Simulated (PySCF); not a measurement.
# TlF (SMILES [F][Tl]): r2SCAN/def2-TZVPPD (core potential)

Aim: the energy change on altering one bond length of TlF at r2SCAN/def2-TZVPPD (core potential), from 2 runs. The job is set up through a Python script.

Program for the calculation: PySCF 2.14.0.

1 further run of the same task is left out (set aside as unsound or not needed).

**1. The structure to begin with**

TlF: 2 atoms, total charge 0, spin state singlet. SMILES: `[F][Tl]`. Geometry: the measured bond length.

Bond lengths: F1–Tl2 2.084 Å.

**2. A single-point energy at r2SCAN/def2-TZVPPD (core potential)**

start.xyz reads:

```xyz
2
FTl
F      0.000000     0.000000     0.000000
Tl     0.000000     0.000000     2.084438
```

input.py reads:

```python
# TlF
from pyscf import gto, dft

mol = gto.Mole()
mol.atom = 'start.xyz'
mol.verbose = 4
mol.ecp = {'Tl': 'def2-svp'}
mol.max_memory = 1860
mol.basis = 'def2-tzvppd'
mol.spin = 0
mol.build()

mf = dft.RKS(mol, xc='r2scan')
mf.conv_tol = 1e-10
mf.grids.level = 5
mf.kernel()
if not mf.converged:
    mf = mf.newton().run(mf.mo_coeff, mf.mo_occ)

energy = mf.e_tot
print(f'total energy: {energy:.8f} hartree')
```

On the command line:

```bash
OMP_NUM_THREADS=1 python input.py
```

Log:

```text
PySCF version 2.14.0

[INPUT] num. atoms = 2
[INPUT] num. electrons = 30
[INPUT] charge = 0
[INPUT] spin (= nelec alpha-beta = 2S) = 0
[INPUT] symmetry False subgroup None
[INPUT] Mole.unit = angstrom
[INPUT] Symbol           X                Y                Z      unit          X                Y                Z       unit  Magmom
[INPUT]  1 F      0.000000000000   0.000000000000   0.000000000000 AA    0.000000000000   0.000000000000   0.000000000000 Bohr   0.0
[INPUT]  2 Tl     0.000000000000   0.000000000000   2.084438000000 AA    0.000000000000   0.000000000000   3.939016943636 Bohr   0.0

nuclear repulsion = 47.981514856225
number of shells = 32
number of NR pGTOs = 152
number of NR cGTOs = 96
basis = def2-tzvppd
ecp = {'Tl': 'def2-svp'}

******** <class 'pyscf.dft.rks.RKS'> ********
method = RKS
initial guess = minao
damping factor = 0
level_shift factor = 0
DIIS = <class 'pyscf.scf.diis.CDIIS'>
diis_start_cycle = 1
diis_space = 8
diis_damp = 0
SCF conv_tol = 1e-10
SCF conv_tol_grad = None
SCF max_cycles = 50
direct_scf = True
direct_scf_tol = 1e-13
XC library pyscf.dft.libxc version 7.0.0
    S. Lehtola, C. Steigemann, M. J.T. Oliveira, and M. A.L. Marques.,  SoftwareX 7, 1–5 (2018)
XC functionals = r2scan
    J. W. Furness, A. D. Kaplan, J. Ning, J. P. Perdew, and J. Sun.,  J. Phys. Chem. Lett. 11, 8208-8215 (2020)
    J. W. Furness, A. D. Kaplan, J. Ning, J. P. Perdew, and J. Sun.,  J. Phys. Chem. Lett. 11, 9248-9248 (2020)
    J. W. Furness, A. D. Kaplan, J. Ning, J. P. Perdew, and J. Sun.,  J. Phys. Chem. Lett. 11, 8208-8215 (2020)
    J. W. Furness, A. D. Kaplan, J. Ning, J. P. Perdew, and J. Sun.,  J. Phys. Chem. Lett. 11, 9248-9248 (2020)
radial grids:
    Treutler-Ahlrichs [JCP 102, 346 (1995); DOI:10.1063/1.469408] (M4) radial grids

becke partition: Becke, JCP 88, 2547 (1988); DOI:10.1063/1.454033
pruning grids: <function nwchem_prune>
grids dens level: 5
symmetrized grids: False
atomic radii adjust function: <function treutler_atomic_radii_adjust>
small_rho_cutoff = 0
Set gradient conv threshold to 1e-05
Initial guess from minao.
tot grids = 92248
init E= -242.117421681867
  HOMO = -0.737001485719321  LUMO = -0.474183268358713  gap/eV = 7.15165
cycle= 1 E= -272.01514295938  delta_E= -29.9  |g|= 1.56  |ddm|= 9.55
  HOMO = -0.0539852330761141  LUMO = 0.0221100117369364  gap/eV = 2.07066
cycle= 2 E= -271.037241457607  delta_E= 0.978  |g|= 2.87  |ddm|= 4.77
  HOMO = -0.270389637022141  LUMO = -0.0434550713490808  gap/eV = 6.17520
cycle= 3 E= -272.322394809637  delta_E= -1.29  |g|= 0.996  |ddm|= 1.98
  HOMO = -0.258314247982167  LUMO = -0.065143967522877  gap/eV = 5.25643
cycle= 4 E= -272.498262656161  delta_E= -0.176  |g|= 0.0689  |ddm|= 0.739
  HOMO = -0.246303429044029  LUMO = -0.0678777213492273  gap/eV = 4.85521
cycle= 5 E= -272.49786096368  delta_E= 0.000402  |g|= 0.0815  |ddm|= 0.173
  HOMO = -0.253094548522007  LUMO = -0.0683867713465716  gap/eV = 5.02615
cycle= 6 E= -272.499190578208  delta_E= -0.00133  |g|= 0.0131  |ddm|= 0.0585
  HOMO = -0.255037803359789  LUMO = -0.069183989435134  gap/eV = 5.05734
cycle= 7 E= -272.4992154505  delta_E= -2.49e-05  |g|= 0.00391  |ddm|= 0.00982
  HOMO = -0.255339391774858  LUMO = -0.0695135223076164  gap/eV = 5.05658
cycle= 8 E= -272.499217778721  delta_E= -2.33e-06  |g|= 0.000363  |ddm|= 0.00424
  HOMO = -0.25532115859449  LUMO = -0.0694825290400614  gap/eV = 5.05693
cycle= 9 E= -272.499217803604  delta_E= -2.49e-08  |g|= 6.07e-05  |ddm|= 0.000588
  HOMO = -0.255316291420684  LUMO = -0.0694776603297671  gap/eV = 5.05693
cycle= 10 E= -272.499217804089  delta_E= -4.84e-10  |g|= 1.91e-05  |ddm|= 8.39e-05
  HOMO = -0.255315133331007  LUMO = -0.0694778824018196  gap/eV = 5.05689
cycle= 11 E= -272.499217804163  delta_E= -7.47e-11  |g|= 1.02e-06  |ddm|= 2.36e-05
  HOMO = -0.255315239534053  LUMO = -0.0694779340221877  gap/eV = 5.05689
Extra cycle  E= -272.499217804163  delta_E= 2.27e-13  |g|= 1.32e-06  |ddm|= 2.43e-06
converged SCF energy = -272.499217804163
total energy: -272.49921780 hartree
```

Run time: 32 s. Hardware: 1 thread of Intel Xeon at 2.50GHz (Skylake/Cascade Lake), shared host; peak memory 0.51 GiB.

**3. The distorted shape at the same level**

job.py reads:

```python
from pyscf import gto, dft

molecule = gto.Mole()
molecule.atom = '''
F      0.000000     0.000000    -1.181763
Tl     0.000000     0.000000     3.939017
'''
molecule.verbose = 4
molecule.charge = 0
molecule.max_memory = 1860
molecule.ecp = {'Tl': 'def2-svp'}
molecule.basis = 'def2-tzvppd'
molecule.unit = 'bohr'
molecule.build()

calc0 = dft.RKS(molecule)
calc0.xc = 'r2scan'
calc0.conv_tol = 1e-10
calc0.grids.level = 5
calc0.kernel()
if not calc0.converged:
    calc0 = calc0.newton().run(calc0.mo_coeff, calc0.mo_occ)

e_tot = calc0.e_tot
print('E(%s) = %.9f' % ('R2SCAN', e_tot))
```

On the command line:

```bash
OMP_NUM_THREADS=1 python job.py
```

Log:

```text
PySCF version 2.14.0

[INPUT] num. atoms = 2
[INPUT] num. electrons = 30
[INPUT] charge = 0
[INPUT] spin (= nelec alpha-beta = 2S) = 0
[INPUT] symmetry False subgroup None
[INPUT] Mole.unit = bohr
[INPUT] Symbol           X                Y                Z      unit          X                Y                Z       unit  Magmom
[INPUT]  1 F      0.000000000000   0.000000000000  -0.625362048308 AA    0.000000000000   0.000000000000  -1.181763000000 Bohr   0.0
[INPUT]  2 Tl     0.000000000000   0.000000000000   2.084438029826 AA    0.000000000000   0.000000000000   3.939017000000 Bohr   0.0

nuclear repulsion = 36.9084397298849
number of shells = 32
number of NR pGTOs = 152
number of NR cGTOs = 96
basis = def2-tzvppd
ecp = {'Tl': 'def2-svp'}

******** <class 'pyscf.dft.rks.RKS'> ********
method = RKS
initial guess = minao
damping factor = 0
level_shift factor = 0
DIIS = <class 'pyscf.scf.diis.CDIIS'>
diis_start_cycle = 1
diis_space = 8
diis_damp = 0
SCF conv_tol = 1e-10
SCF conv_tol_grad = None
SCF max_cycles = 50
direct_scf = True
direct_scf_tol = 1e-13
XC library pyscf.dft.libxc version 7.0.0
    S. Lehtola, C. Steigemann, M. J.T. Oliveira, and M. A.L. Marques.,  SoftwareX 7, 1–5 (2018)
XC functionals = r2scan
    J. W. Furness, A. D. Kaplan, J. Ning, J. P. Perdew, and J. Sun.,  J. Phys. Chem. Lett. 11, 8208-8215 (2020)
    J. W. Furness, A. D. Kaplan, J. Ning, J. P. Perdew, and J. Sun.,  J. Phys. Chem. Lett. 11, 9248-9248 (2020)
    J. W. Furness, A. D. Kaplan, J. Ning, J. P. Perdew, and J. Sun.,  J. Phys. Chem. Lett. 11, 8208-8215 (2020)
    J. W. Furness, A. D. Kaplan, J. Ning, J. P. Perdew, and J. Sun.,  J. Phys. Chem. Lett. 11, 9248-9248 (2020)
radial grids:
    Treutler-Ahlrichs [JCP 102, 346 (1995); DOI:10.1063/1.469408] (M4) radial grids

becke partition: Becke, JCP 88, 2547 (1988); DOI:10.1063/1.454033
pruning grids: <function nwchem_prune>
grids dens level: 5
symmetrized grids: False
atomic radii adjust function: <function treutler_atomic_radii_adjust>
small_rho_cutoff = 0
Set gradient conv threshold to 1e-05
[... 1 set-up line as earlier in the session ...]
tot grids = 92248
init E= -242.04722929973
  HOMO = -0.653332564880645  LUMO = -0.478900841526327  gap/eV = 4.74653
cycle= 1 E= -271.978348570974  delta_E= -29.9  |g|= 1.56  |ddm|= 9.38
  HOMO = -0.02023279671507  LUMO = 0.0296961292995341  gap/eV = 1.35864
cycle= 2 E= -262.588462903842  delta_E= 9.39  |g|=  4.1  |ddm|= 5.08
  HOMO = -0.256184066994177  LUMO = -0.0229783428053917  gap/eV = 6.34585
cycle= 3 E= -271.818177871278  delta_E= -9.23  |g|= 1.86  |ddm|= 3.11
  HOMO = -0.32444855187363  LUMO = -0.0573404905590552  gap/eV = 7.26838
cycle= 4 E= -272.342494067056  delta_E= -0.524  |g|= 0.664  |ddm|= 1.04
  HOMO = -0.169465863438399  LUMO = -0.100883350341975  gap/eV = 1.86623
cycle= 5 E= -272.40610915011  delta_E= -0.0636  |g|= 0.51  |ddm|= 0.874
  HOMO = -0.174486974855507  LUMO = -0.0989885203075167  gap/eV = 2.05442
cycle= 6 E= -272.439310302333  delta_E= -0.0332  |g|= 0.298  |ddm|= 0.246
  HOMO = -0.176151249531482  LUMO = -0.0992425731036037  gap/eV = 2.09279
cycle= 7 E= -272.439590120357  delta_E= -0.00028  |g|=  0.3  |ddm|= 0.0571
  HOMO = -0.18770983671892  LUMO = -0.101553578345608  gap/eV = 2.34443
cycle= 8 E= -272.451091270755  delta_E= -0.0115  |g|= 0.189  |ddm|= 0.0701
  HOMO = -0.203402726243912  LUMO = -0.0997601835304557  gap/eV = 2.82026
cycle= 9 E= -272.458711610923  delta_E= -0.00762  |g|= 0.0235  |ddm|= 0.107
  HOMO = -0.206709265280898  LUMO = -0.099549629335455  gap/eV = 2.91596
cycle= 10 E= -272.458822623834  delta_E= -0.000111  |g|= 0.00514  |ddm|= 0.0187
  HOMO = -0.206303971129121  LUMO = -0.0996996636352401  gap/eV = 2.90085
cycle= 11 E= -272.458828149175  delta_E= -5.53e-06  |g|= 0.000394  |ddm|= 0.00318
  HOMO = -0.206245405908512  LUMO = -0.0997107132595238  gap/eV = 2.89896
cycle= 12 E= -272.458828189335  delta_E= -4.02e-08  |g|= 1.24e-05  |ddm|= 0.000458
  HOMO = -0.206244250395843  LUMO = -0.099709157851016  gap/eV = 2.89897
cycle= 13 E= -272.458828189389  delta_E= -5.34e-11  |g|= 4.73e-06  |ddm|= 3.44e-05
  HOMO = -0.206242085624582  LUMO = -0.0997095872913995  gap/eV = 2.89890
Extra cycle  E= -272.458828189348  delta_E= 4.08e-11  |g|= 1.5e-05  |ddm|= 1.75e-05
converged SCF energy = -272.458828189348
E(R2SCAN) = -272.458828189
```

It took 27 s on 1 thread of Intel Xeon at 2.50GHz (Skylake/Cascade Lake), shared host; peak memory 0.51 GiB.

**4. Outcome**

Level: r2SCAN/def2-TZVPPD (core potential).

| quantity | value |
| --- | --- |
| first shape: total energy | -272.49922 Eh |
| first shape: dipole moment | 3.91 D |
| first shape: HOMO energy | -6.95 eV |
| first shape: LUMO energy | -1.89 eV |
| first shape: HOMO–LUMO gap | 5.06 eV |
| distorted shape: total energy | -272.45883 Eh |
| distorted shape: dipole moment | 7.89 D |
| distorted shape: HOMO energy | -5.61 eV |
| distorted shape: LUMO energy | -2.71 eV |
| distorted shape: HOMO–LUMO gap | 2.90 eV |
| energy change with the F1–Tl2 bond stretched from 2.084 to 2.710 Å | 1.099 eV |

In words: With the F1–Tl2 bond stretched from 2.084 to 2.710 Å the energy rises by 1.10 eV (106 kJ/mol). The first shape isn't relaxed at this level, so the change isn't measured from a minimum.
